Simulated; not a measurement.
# SnF4: one candidate structure, part 2 of 4

Aim: relax SnF4 from this start, structure listed in a database for this formula (P1, No. 1), and see where it ends.

DFT PBE, scalar-relativistic, plane waves, PAW. Earlier steps stand in the parts before.

### Step 3. Full relaxation

The input, input.yaml:

```yaml
crystal:
  lattice:
    - [5.044807918, 0.0, 0.0]
    - [0.0073956857, 5.0457708914, 0.0]
    - [2.4991202308, 2.2520529964, 5.3659327711]
  atoms:
    - { symbol: Sn, position: [0.996273, 0.498575, 0.002733] }
    - { symbol: Sn, position: [0.498993, 0.99817, 0.001756] }
    - { symbol: F, position: [0.875586, 0.858042, 0.784612] }
    - { symbol: F, position: [0.636883, 0.617544, 0.225222] }
    - { symbol: F, position: [0.131095, 0.141602, 0.218782] }
    - { symbol: F, position: [0.147187, 0.642775, 0.217529] }
    - { symbol: F, position: [0.350209, 0.381711, 0.775831] }
    - { symbol: F, position: [0.374758, 0.881835, 0.77491] }
    - { symbol: F, position: [0.839784, 0.357148, 0.784866] }
    - { symbol: F, position: [0.633879, 0.117428, 0.226291] }
basis:
  ecutwfc: 420
kpoints:
  mp_grid: { grid: [6, 6, 6] }
hamiltonian:
  xc: pbe
scf:
  occupations: { method: gaussian, width: 0.02 }
output:
  forces: true
  stress: true
  eigenvalues: true
relax:
  adjacent_minimum: "off"
  f_tol: 0.01
  max_steps: 80
  cell: { stress_tol: 0.05 }
```

Started as:

```console
dft run input.yaml --threads 1 --pin off --max-ram 2560MiB --backend cpu --events-out ev --progress --plain --runs-dir out
```

The program printed:

```text
Warning: RAYON_NUM_THREADS=1 ignored (pool sized by the plan → 1); use --threads N
Engine: dft, aarch64-unknown-linux-gnu
Pseudopotentials: kind: paw
Pseudopotential: Sn, paw, valence charge 14, recommended cutoff 420 eV (normal), Sn.paw
Pseudopotential: F, paw, valence charge 7, recommended cutoff 420 eV (normal), F.paw
Functional definition: PBE
  parameter kappa = 0.804
  parameter beta = 0.06672455060314922
  exchange = pbe_x(kappa = kappa, mu = beta*pi^2/3)
  correlation = pbe_c(beta = beta)
Crystal: 10 atoms, lattice volume = 136.590 Å³
Basis set: ecut = 420 eV, 2673 PW (Γ), exchange–correlation on 72×72×90 points (8 copies of the dense FFT grid, shifted against one another)
Bands: 52, of which v1, the nominal top of the filled ones, is band 42 counted from 1 (41 counted from 0)
Symmetry: 1 space group operations
Space group: P1 (ITA 1), of the structure as read, at distance tolerance 5.1e-5 Å
k-points: 112 of 216 (time reversal used)
Non-local potential: Sn, projectors of the file, l = 0: 2, l = 1: 2, l = 2: 2, l = 3: 2
Non-local potential: F, projectors of the file, l = 0: 2, l = 1: 2, l = 2: 1
PAW form: soft (Blöchl's): semilocal exchange-correlation on the pseudo side does not see the compensation charge
PAW one-centre angular grid: Sn, 590 points (default); XC on 64 Gauss nodes
PAW one-centre angular grid: F, 110 points (default); XC on 64 Gauss nodes
Initial density: superposition of atomic densities (neutral atoms: chi_scale 0, normalization atom), corrected by the library's trained network
Initial wavefunctions: pseudopotential atomic-orbital guess
Functional: x = pbe(κ = 0.804, μ = 0.2195149727645171), c = pbe(β = 0.06672455060314922)
SCF iter   1: F=—  HF=-18515.313163 eV  |F-HF|=—  |Δ(HF+E_count)|=         —  Δρ=2.31e-3  dr2=4.84e-3  ethr=1.77e-3  ⟨swp⟩=6.2  Hψ=23456  notcnv=0  defer=13
preconditioner: auto → Resta (q_TF=auto, 2.516 Å⁻¹)  ε∞=3.2  [insulator: Δε(μ)=2.251 eV  Ē_g=19.624 eV  σ=0.020 eV  W_gap=1.00  n_scr=36 (ndim 8)  ℏωp=29.1 eV  f_vac=0.228  D(μ)=0.00/eV (n_scr^D=0)  ε∞_Penn≈3.2]
SCF iter   2: F=—  HF=-18515.315147 eV  |F-HF|=—  |Δ(HF+E_count)|=   1.98e-3  Δρ=1.17e-3  dr2=1.36e-3  ethr=5.76e-6  ⟨swp⟩=2.1  Hψ=12248  notcnv=0  defer=286
SCF iter   3: F=—  HF=-18515.315736 eV  |F-HF|=—  |Δ(HF+E_count)|=   5.88e-4  Δρ=4.54e-4  dr2=3.29e-4  ethr=1.62e-6  ⟨swp⟩=2.0  Hψ=8803  notcnv=0  defer=286
SCF iter   4: F=—  HF=-18515.315822 eV  |F-HF|=—  |Δ(HF+E_count)|=   8.64e-5  Δρ=1.28e-4  dr2=2.94e-5  ethr=3.91e-7  ⟨swp⟩=2.0  Hψ=8441  notcnv=0  defer=286
SCF iter   5: F=—  HF=-18515.315923 eV  |F-HF|=—  |Δ(HF+E_count)|=   1.01e-4  Δρ=7.52e-5  dr2=5.89e-6  ethr=3.50e-8  ⟨swp⟩=2.0  Hψ=7925  notcnv=0  defer=286
SCF iter   6: F=—  HF=-18515.315924 eV  |F-HF|=—  |Δ(HF+E_count)|=   9.44e-7  Δρ=5.38e-5  dr2=2.58e-6  ethr=7.01e-9  ⟨swp⟩=2.0  Hψ=9525  notcnv=0  defer=286
SCF iter   7: F=—  HF=-18515.315924 eV  |F-HF|=—  |Δ(HF+E_count)|=   2.41e-7  Δρ=1.27e-5  dr2=1.51e-7  ethr=3.07e-9  ⟨swp⟩=2.3  Hψ=7935  notcnv=0  defer=286
SCF iter   8: F=-18515.315924 eV  HF=-18515.315924 eV  |F-HF|=2.35e-8  |Δ(HF+E_count)|=   5.58e-8  Δρ=6.68e-6  dr2=3.93e-8  ethr=1.19e-10  ⟨swp⟩=9.6  Hψ=23902  notcnv=0
SCF 1 converged in 8 iterations: F = -18515.315924 eV  dr2 = 3.93e-8
relax step   1: F+E_penalty+E_count = -18515.31592397 eV  Δ(F+E_penalty+E_count) = +0.000e0 eV  max|allowed force component| = 1.348e-1 eV/Å  Δτ_max = 0.0000 Å  P = -0.060 GPa  Ω = 136.590 Å³  (8 SCF iters, dr2 threshold 1.00e-7 eV, accepted)
[... from here on, the SCF cycles and remarks between the steps are left out ...]
relax step   2: F+E_penalty+E_count = -18515.31189067 eV  Δ(F+E_penalty+E_count) = +4.033e-3 eV  max|allowed force component| = 7.687e-2 eV/Å  Δτ_max = 0.0507 Å  P = -0.185 GPa  Ω = 141.492 Å³  energy of the carried Pulay correction = -2.506e-2 eV  (7 SCF iters, dr2 threshold 1.00e-6 eV, accepted)
relax step   3: F+E_penalty+E_count = -18515.32352324 eV  Δ(F+E_penalty+E_count) = -1.163e-2 eV  max|allowed force component| = 8.199e-2 eV/Å  Δτ_max = 0.0157 Å  P = +0.118 GPa  Ω = 140.646 Å³  energy of the carried Pulay correction = -2.080e-2 eV  (6 SCF iters, dr2 threshold 5.51e-7 eV, accepted)
relax step   4: F+E_penalty+E_count = -18515.49451923 eV  Δ(F+E_penalty+E_count) = -1.710e-1 eV  max|allowed force component| = 3.903e-1 eV/Å  Δτ_max = 0.2000 Å  P = +0.565 GPa  Ω = 138.586 Å³  energy of the carried Pulay correction = -1.031e-2 eV  (9 SCF iters, dr2 threshold 4.20e-7 eV, accepted)
relax step   5: F+E_penalty+E_count = -18515.80791486 eV  Δ(F+E_penalty+E_count) = -3.134e-1 eV  max|allowed force component| = 1.033e-1 eV/Å  Δτ_max = 0.2000 Å  P = +1.403 GPa  Ω = 137.681 Å³  energy of the carried Pulay correction = -5.655e-3 eV  (8 SCF iters, dr2 threshold 1.00e-6 eV, accepted)
relax step   6: F+E_penalty+E_count = -18515.86668840 eV  Δ(F+E_penalty+E_count) = -5.877e-2 eV  max|allowed force component| = 3.527e-1 eV/Å  Δτ_max = 0.1159 Å  P = -0.372 GPa  Ω = 143.549 Å³  energy of the carried Pulay correction = -3.531e-2 eV  (8 SCF iters, dr2 threshold 1.00e-6 eV, accepted)
relax step   7: F+E_penalty+E_count = -18515.91217607 eV  Δ(F+E_penalty+E_count) = -4.549e-2 eV  max|allowed force component| = 3.563e-1 eV/Å  Δτ_max = 0.1231 Å  P = +0.012 GPa  Ω = 147.361 Å³  energy of the carried Pulay correction = -5.392e-2 eV  (8 SCF iters, dr2 threshold 1.00e-6 eV, accepted)
relax step   8: F+E_penalty+E_count = -18515.97391065 eV  Δ(F+E_penalty+E_count) = -6.173e-2 eV  max|allowed force component| = 2.082e-1 eV/Å  Δτ_max = 0.1955 Å  P = -1.270 GPa  Ω = 152.884 Å³  energy of the carried Pulay correction = -8.001e-2 eV  (8 SCF iters, dr2 threshold 1.00e-6 eV, accepted)
relax step   9: F+E_penalty+E_count = -18516.00541885 eV  Δ(F+E_penalty+E_count) = -3.151e-2 eV  max|allowed force component| = 1.181e-1 eV/Å  Δτ_max = 0.1946 Å  P = +0.138 GPa  Ω = 152.838 Å³  energy of the carried Pulay correction = -7.980e-2 eV  (8 SCF iters, dr2 threshold 1.00e-6 eV, accepted)
relax step  10: F+E_penalty+E_count = -18516.04954567 eV  Δ(F+E_penalty+E_count) = -4.413e-2 eV  max|allowed force component| = 2.704e-2 eV/Å  Δτ_max = 0.0438 Å  P = +0.188 GPa  Ω = 149.806 Å³  energy of the carried Pulay correction = -6.559e-2 eV  (7 SCF iters, dr2 threshold 1.00e-6 eV, accepted)
relax step  11: F+E_penalty+E_count = -18516.04819368 eV  Δ(F+E_penalty+E_count) = +1.352e-3 eV  max|allowed force component| = 1.135e-2 eV/Å  Δτ_max = 0.0136 Å  P = +0.025 GPa  Ω = 150.206 Å³  energy of the carried Pulay correction = -6.748e-2 eV  (5 SCF iters, dr2 threshold 3.02e-7 eV, accepted)
relax step  12: F+E_penalty+E_count = -18516.04814868 eV  Δ(F+E_penalty+E_count) = +4.500e-5 eV  max|allowed force component| = 1.245e-3 eV/Å  Δτ_max = 0.0043 Å  P = +0.002 GPa  Ω = 150.242 Å³  energy of the carried Pulay correction = -6.765e-2 eV  (6 SCF iters, dr2 threshold 1.99e-8 eV, accepted)
relax step  13: F+E_penalty+E_count = -18516.23499688 eV  Δ(F+E_penalty+E_count) = -1.868e-1 eV  max|allowed force component| = 2.892e-2 eV/Å  Δτ_max = 0.0000 Å  P = +1.847 GPa  Ω = 150.242 Å³  stress off target by 3.25e0 GPa  SCF on the basis re-selected at this cell (its energy is not comparable with the rows above)  (8 SCF iters)
relax step  14: F+E_penalty+E_count = -18516.26862458 eV  Δ(F+E_penalty+E_count) = -3.363e-2 eV  max|allowed force component| = 4.209e-1 eV/Å  Δτ_max = 0.1928 Å  P = +1.073 GPa  Ω = 157.591 Å³  energy of the carried Pulay correction = -4.075e-2 eV  (8 SCF iters, dr2 threshold 1.00e-6 eV, accepted)
relax step  15: F+E_penalty+E_count = -18516.25445998 eV  Δ(F+E_penalty+E_count) = +1.416e-2 eV  max|allowed force component| = 3.200e-1 eV/Å  Δτ_max = 0.0440 Å  P = -0.564 GPa  Ω = 161.564 Å³  energy of the carried Pulay correction = -7.091e-2 eV  (7 SCF iters, dr2 threshold 1.00e-6 eV, accepted)
relax step  16: F+E_penalty+E_count = -18516.24579821 eV  Δ(F+E_penalty+E_count) = +8.662e-3 eV  max|allowed force component| = 7.519e-2 eV/Å  Δτ_max = 0.0330 Å  P = +0.572 GPa  Ω = 163.670 Å³  energy of the carried Pulay correction = -8.973e-2 eV  (7 SCF iters, dr2 threshold 1.00e-6 eV, accepted)
relax step  17: F+E_penalty+E_count = -18516.24827346 eV  Δ(F+E_penalty+E_count) = -2.475e-3 eV  max|allowed force component| = 1.806e-2 eV/Å  Δτ_max = 0.0123 Å  P = +0.070 GPa  Ω = 163.784 Å³  energy of the carried Pulay correction = -9.074e-2 eV  (5 SCF iters, dr2 threshold 1.00e-6 eV, accepted)
relax step  18: F+E_penalty+E_count = -18516.23738205 eV  Δ(F+E_penalty+E_count) = +1.089e-2 eV  max|allowed force component| = 2.348e-3 eV/Å  Δτ_max = 0.0080 Å  P = -0.015 GPa  Ω = 164.952 Å³  energy of the carried Pulay correction = -1.019e-1 eV  (7 SCF iters, dr2 threshold 2.34e-8 eV, accepted)
relax step  19: F+E_penalty+E_count = -18516.36103416 eV  Δ(F+E_penalty+E_count) = -1.237e-1 eV  max|allowed force component| = 1.753e-2 eV/Å  Δτ_max = 0.0000 Å  P = +0.338 GPa  Ω = 164.952 Å³  stress off target by 8.07e-1 GPa  SCF on the basis re-selected at this cell (its energy is not comparable with the rows above)  (8 SCF iters)
relax step  20: F+E_penalty+E_count = -18516.35883627 eV  Δ(F+E_penalty+E_count) = +2.198e-3 eV  max|allowed force component| = 4.433e-2 eV/Å  Δτ_max = 0.0439 Å  P = +0.089 GPa  Ω = 167.991 Å³  energy of the carried Pulay correction = -1.375e-2 eV  (7 SCF iters, dr2 threshold 1.00e-6 eV, accepted)
relax step  21: F+E_penalty+E_count = -18516.35356030 eV  Δ(F+E_penalty+E_count) = +5.276e-3 eV  max|allowed force component| = 5.379e-3 eV/Å  Δτ_max = 0.0259 Å  P = -0.013 GPa  Ω = 169.365 Å³  energy of the carried Pulay correction = -2.056e-2 eV  (7 SCF iters, dr2 threshold 1.23e-7 eV, accepted)
relax step  22: F+E_penalty+E_count = -18516.35574535 eV  Δ(F+E_penalty+E_count) = -2.185e-3 eV  max|allowed force component| = 4.526e-3 eV/Å  Δτ_max = 0.0088 Å  P = +0.007 GPa  Ω = 168.966 Å³  energy of the carried Pulay correction = -1.849e-2 eV  (10 SCF iters, accepted)
relax step  23: F+E_penalty+E_count = -18516.37954149 eV  Δ(F+E_penalty+E_count) = -2.380e-2 eV  max|allowed force component| = 5.304e-3 eV/Å  Δτ_max = 0.0000 Å  P = +0.090 GPa  Ω = 168.966 Å³  stress off target by 3.20e-1 GPa  SCF on the basis re-selected at this cell (its energy is not comparable with the rows above)  (7 SCF iters)
relax step  24: F+E_penalty+E_count = -18516.38102066 eV  Δ(F+E_penalty+E_count) = -1.479e-3 eV  max|allowed force component| = 5.352e-3 eV/Å  Δτ_max = 0.0163 Å  P = +0.045 GPa  Ω = 169.419 Å³  energy of the carried Pulay correction = -1.624e-3 eV  (6 SCF iters, dr2 threshold 2.56e-7 eV, accepted)
relax step  25: F+E_penalty+E_count = -18516.37908726 eV  Δ(F+E_penalty+E_count) = +1.933e-3 eV  max|allowed force component| = 1.344e-2 eV/Å  Δτ_max = 0.0159 Å  P = -0.021 GPa  Ω = 169.977 Å³  energy of the carried Pulay correction = -3.921e-3 eV  (7 SCF iters, dr2 threshold 1.97e-8 eV, accepted)
relax step  26: F+E_penalty+E_count = -18516.37943867 eV  Δ(F+E_penalty+E_count) = -3.514e-4 eV  max|allowed force component| = 9.037e-4 eV/Å  Δτ_max = 0.0020 Å  P = -0.003 GPa  Ω = 169.910 Å³  energy of the carried Pulay correction = -3.640e-3 eV  (6 SCF iters, dr2 threshold 1.13e-8 eV, accepted)
relax step  27: F+E_penalty+E_count = -18516.38519421 eV  Δ(F+E_penalty+E_count) = -5.756e-3 eV  max|allowed force component| = 1.520e-3 eV/Å  Δτ_max = 0.0000 Å  P = +0.019 GPa  Ω = 169.910 Å³  stress off target by 1.41e-1 GPa  SCF on the basis re-selected at this cell (its energy is not comparable with the rows above)  (6 SCF iters)
relax step  28: F+E_penalty+E_count = -18516.38617034 eV  Δ(F+E_penalty+E_count) = -9.761e-4 eV  max|allowed force component| = 2.413e-3 eV/Å  Δτ_max = 0.0124 Å  P = +0.008 GPa  Ω = 170.014 Å³  energy of the carried Pulay correction = -2.236e-4 eV  (7 SCF iters, dr2 threshold 5.00e-8 eV, accepted)
relax step  29: F+E_penalty+E_count = -18516.38635202 eV  Δ(F+E_penalty+E_count) = -1.817e-4 eV  max|allowed force component| = 1.295e-3 eV/Å  Δτ_max = 0.0041 Å  P = -0.002 GPa  Ω = 169.995 Å³  energy of the carried Pulay correction = -9.997e-5 eV  (9 SCF iters, accepted)
relax step  30: F+E_penalty+E_count = -18516.38721626 eV  Δ(F+E_penalty+E_count) = -8.642e-4 eV  max|allowed force component| = 6.494e-4 eV/Å  Δτ_max = 0.0000 Å  P = +0.002 GPa  Ω = 169.995 Å³  stress off target by 9.46e-2 GPa  SCF on the basis re-selected at this cell (its energy is not comparable with the rows above)  (6 SCF iters)
relax step  31: F+E_penalty+E_count = -18516.38720244 eV  Δ(F+E_penalty+E_count) = +1.382e-5 eV  max|allowed force component| = 1.247e-1 eV/Å  Δτ_max = 0.0115 Å  P = -0.288 GPa  Ω = 169.957 Å³  energy of the carried Pulay correction = +3.490e-4 eV  (7 SCF iters, dr2 threshold 2.24e-8 eV, rejected (line search))
relax step  32: F+E_penalty+E_count = -18516.38855389 eV  Δ(F+E_penalty+E_count) = -1.338e-3 eV  max|allowed force component| = 5.268e-4 eV/Å  Δτ_max = 0.0052 Å  P = +0.000 GPa  Ω = 169.787 Å³  energy of the carried Pulay correction = +9.468e-4 eV  (10 SCF iters, accepted)
relax step  33: F+E_penalty+E_count = -18516.38976718 eV  Δ(F+E_penalty+E_count) = -1.213e-3 eV  max|allowed force component| = 7.604e-4 eV/Å  Δτ_max = 0.0061 Å  P = +0.001 GPa  Ω = 169.557 Å³  energy of the carried Pulay correction = +1.993e-3 eV  (7 SCF iters, dr2 threshold 6.28e-9 eV, accepted)
relax step  34: F+E_penalty+E_count = -18516.38808795 eV  Δ(F+E_penalty+E_count) = +1.679e-3 eV  max|allowed force component| = 5.899e-4 eV/Å  Δτ_max = 0.0000 Å  P = -0.003 GPa  Ω = 169.557 Å³  stress off target by 6.85e-2 GPa  SCF on the basis re-selected at this cell (its energy is not comparable with the rows above)  (6 SCF iters)
relax step  35: F+E_penalty+E_count = -18516.39005157 eV  Δ(F+E_penalty+E_count) = -1.964e-3 eV  max|allowed force component| = 1.098e-3 eV/Å  Δτ_max = 0.0084 Å  P = +0.003 GPa  Ω = 169.180 Å³  energy of the carried Pulay correction = +1.708e-3 eV  (7 SCF iters, dr2 threshold 1.17e-8 eV, accepted)
relax step  36: F+E_penalty+E_count = -18516.38857434 eV  Δ(F+E_penalty+E_count) = +1.477e-3 eV  max|allowed force component| = 1.247e-3 eV/Å  Δτ_max = 0.0000 Å  P = -0.001 GPa  Ω = 169.180 Å³  stress off target by 4.69e-2 GPa  SCF on the basis re-selected at this cell (its energy is not comparable with the rows above)  (6 SCF iters)
basis re-selected at this cell: Δ(F+E_penalty+E_count) = +1.477e-3 eV, ΔP = -0.004 GPa vs the last step (what re-selecting the basis moved, of the pressure what is left beyond the Pulay correction that the steps carried, after the strain that the cell walked since its last selection, with what the two solves' SCF thresholds leave and, on support functions, any second-order correction that the steps lacked; it is no measure of the basis error at this ecutwfc). This SCF's stress stands 4.69e-2 GPa from its target on what of the cell is left free (relax.cell.stress_tol is 5.00e-2 GPa) and its largest allowed force component is 1.25e-3 eV/Å (relax.f_tol is 1.00e-2 eV/Å): within both
SCF converged after 6 iterations
Free energy (F): -18516.388574 eV
Harris-Foulkes:  -18516.388574 eV  (|F-HF|=1.82e-11)
Internal energy: -18516.388574 eV  (E = F + TS)
E sigma→0 (E₀):  -18516.388574 eV
Fermi energy:    1.437164 eV
--- Per-component energies (eV) ---
  E_band       = -829.451929
  E_kinetic    = 2020.309338
  E_local      = -8834.787653  (includes V_loc(G=0)·N_el)
  E_nonlocal   = 527.873627
  E_hartree    = 3864.851408
  E_xc         = -1391.590633
  E_vxc        = -996.659985  (∫ρ·V_xc dr)
  E_paw        = -9900.333067  (= ΣΔE_a)
  E_vpaw       = -1275.906416  (= ΣTr[D̂ρ^β])
  E_aug_tail   = 0.016395  (compensation charges beyond the density's cutoff)
  E_ewald      = -4802.727991
  E_smearing   = -0.000000  (= −TS)
  E_closure    = -0.000000  (closes the sum)
  Σ components = -18516.388574   (vs F -18516.388574, Δ=0.00e0)
--- Forces (eV/Å), atoms counted from 1 ---
  atom   1  Sn     0.00124700     0.00023217    -0.00002934
  atom   2  Sn    -0.00119880    -0.00015028     0.00004155
  atom   3  F     -0.00056936     0.00006293     0.00064953
  atom   4  F      0.00059756    -0.00010268    -0.00064720
  atom   5  F     -0.00013098     0.00042961     0.00014205
  atom   6  F      0.00005507     0.00023678     0.00018077
  atom   7  F      0.00014786    -0.00042370    -0.00015152
  atom   8  F     -0.00008526    -0.00024601    -0.00020150
  atom   9  F      0.00054845    -0.00013338     0.00073999
  atom  10  F     -0.00061155     0.00009427    -0.00072412
  max |Σ_I F_I| component: 2.86e-7 eV/Å
--- Stress (GPa, compression-positive) ---
        0.015830      -0.000264       0.002764
       -0.000264       0.003381       0.034815
        0.002764       0.034815      -0.022624
  P = ⅓ Tr σ = -0.0011 GPa (-0.011 kbar)
--- Band table (eV; the first three rows and the last of 112) ---
  k-point 0: bands = ["-22.1634", "-22.0243", "-21.9849", "-21.7097", "-20.9617", "-20.8768", "-20.8469", "-20.4754", "-19.3957", "-19.3658", "-19.3536", "-19.3284", "-19.3101", "-19.2334", "-18.7330", "-18.2506", "-17.9923", "-17.9822", "-6.7212", "-5.3102", "-4.4796", "-3.9888", "-3.7009", "-3.5258", "-3.2157", "-2.3650", "-2.3454", "-2.3444", "-2.1649", "-1.8924", "-1.8498", "-1.7907", "-1.4284", "-1.3439", "-1.1523", "-1.1170", "-0.8485", "-0.6708", "-0.5894", "-0.5691", "-0.5062", "-0.4656", "3.3399", "5.8060", "8.7166", "9.6364", "9.7232", "10.5199", "11.1057", "11.2891", "11.4145", "13.4415"]
[... 3 lines left out ...]
--- Relaxed structure (29 steps of the walk, 28 accepted, 7 SCFs on fresh bases) ---
  F+E_penalty+E_count = -18516.38857434 eV   max|allowed force component| = 1.247e-3 eV/Å   (the final SCF, on the basis selected at the relaxed cell)
  cell:  # Å, volume = 169.1800 Å³
    - [6.072975886826317, -0.0046897029537150406, 0.013019861992201093]
    - [0.004212381247193851, 5.3501702901610315, 0.3334364025474599]
    - [3.0202139292785324, 2.740167031861662, 5.384292806569685]
  atoms:
    - { symbol: Sn, position: [0.9185594883918208, 0.49940470488965943, 0.0013365117243366725] }
    - { symbol: Sn, position: [0.5783692603139766, 0.9995603586048055, 0.0011702180276453172] }
    - { symbol: F, position: [0.9413980618409095, 0.9390647539464558, 0.8042053273762786] }
    - { symbol: F, position: [0.5555299827944475, 0.5599012421073343, 0.1983014568049971] }
    - { symbol: F, position: [0.25865507169943064, 0.0018387035452887002, 0.24607638842089985] }
    - { symbol: F, position: [-0.006331737849693708, 0.5015893155519877, 0.2464206153523353] }
    - { symbol: F, position: [0.238274144014394, 0.49712705617480624, 0.7564304703707491] }
    - { symbol: F, position: [0.5032615699388, 0.9973778495929486, 0.7560850666022464] }
    - { symbol: F, position: [0.7522810843049597, 0.43915612603262616, 0.8041203432918169] }
    - { symbol: F, position: [0.7446500745509557, 0.0598098895540895, 0.19838560202869424] }
```

Run time: 64 min. Hardware: 1 thread of Arm Neoverse V1, shared host; peak memory 0.92 GiB.

The steps of the relaxation:

```csv
step,energy from step 1 (eV/cell),largest force component (eV/Å),pressure (GPa),volume (Å³)
1,0.0000,0.1348,-0.06,136.59
2,0.0040,0.0769,-0.18,141.49
3,-0.0076,0.0820,0.12,140.65
4,-0.1786,0.3903,0.56,138.59
5,-0.4920,0.1033,1.40,137.68
6,-0.5508,0.3527,-0.37,143.55
7,-0.5963,0.3563,0.01,147.36
8,-0.6580,0.2082,-1.27,152.88
9,-0.6895,0.1181,0.14,152.84
10,-0.7336,0.0270,0.19,149.81
11,-0.7323,0.0113,0.02,150.21
12,-0.7322,0.0012,0.00,150.24
13,-0.9191,0.0289,1.85,150.24
14,-0.9527,0.4209,1.07,157.59
15,-0.9385,0.3200,-0.56,161.56
16,-0.9299,0.0752,0.57,163.67
17,-0.9323,0.0181,0.07,163.78
18,-0.9215,0.0023,-0.02,164.95
19,-1.0451,0.0175,0.34,164.95
20,-1.0429,0.0443,0.09,167.99
21,-1.0376,0.0054,-0.01,169.37
22,-1.0398,0.0045,0.01,168.97
23,-1.0636,0.0053,0.09,168.97
24,-1.0651,0.0054,0.05,169.42
25,-1.0632,0.0134,-0.02,169.98
26,-1.0635,0.0009,0.00,169.91
27,-1.0693,0.0015,0.02,169.91
28,-1.0702,0.0024,0.01,170.01
29,-1.0704,0.0013,0.00,169.99
30,-1.0713,0.0006,0.00,169.99
31,-1.0713,0.1247,-0.29,169.96
32,-1.0726,0.0005,0.00,169.79
33,-1.0738,0.0008,0.00,169.56
34,-1.0722,0.0006,0.00,169.56
35,-1.0741,0.0011,0.00,169.18
36,-1.0727,0.0012,0.00,169.18
```

Step 1 is the start. Steps 13, 19, 23, 27, 30, 34, 36 each repeat the geometry before them on a plane-wave basis chosen anew, so the energy can jump there without any move. Step 31 was tried and not accepted. The walk judges its steps with a correction for the finite basis (Pulay term) that this column leaves out, so accepted steps can climb here and lower ones be refused.

|  | before | after | change |
| --- | --- | --- | --- |
| a (Å) | 5.045 | 6.073 | +20.4 % |
| b (Å) | 5.046 | 5.361 | +6.2 % |
| c (Å) | 6.333 | 6.754 | +6.6 % |
| α (°) | 69.13 | 62.95 | -9.0 % |
| β (°) | 66.76 | 63.35 | -5.1 % |
| γ (°) | 89.92 | 89.99 | +0.1 % |
| volume (Å³/atom) | 13.66 | 16.92 | +23.9 % |
| shortest distance (Å) | 2.028 | 1.909 | -5.9 % |
| space group (0.01 Å) | P1 | P-1 | changed |

The end holds layers, chains or molecules that no bond joins, and this functional has no dispersion term, so the space between them comes out too large.

(Continued in part 3 of 4.)
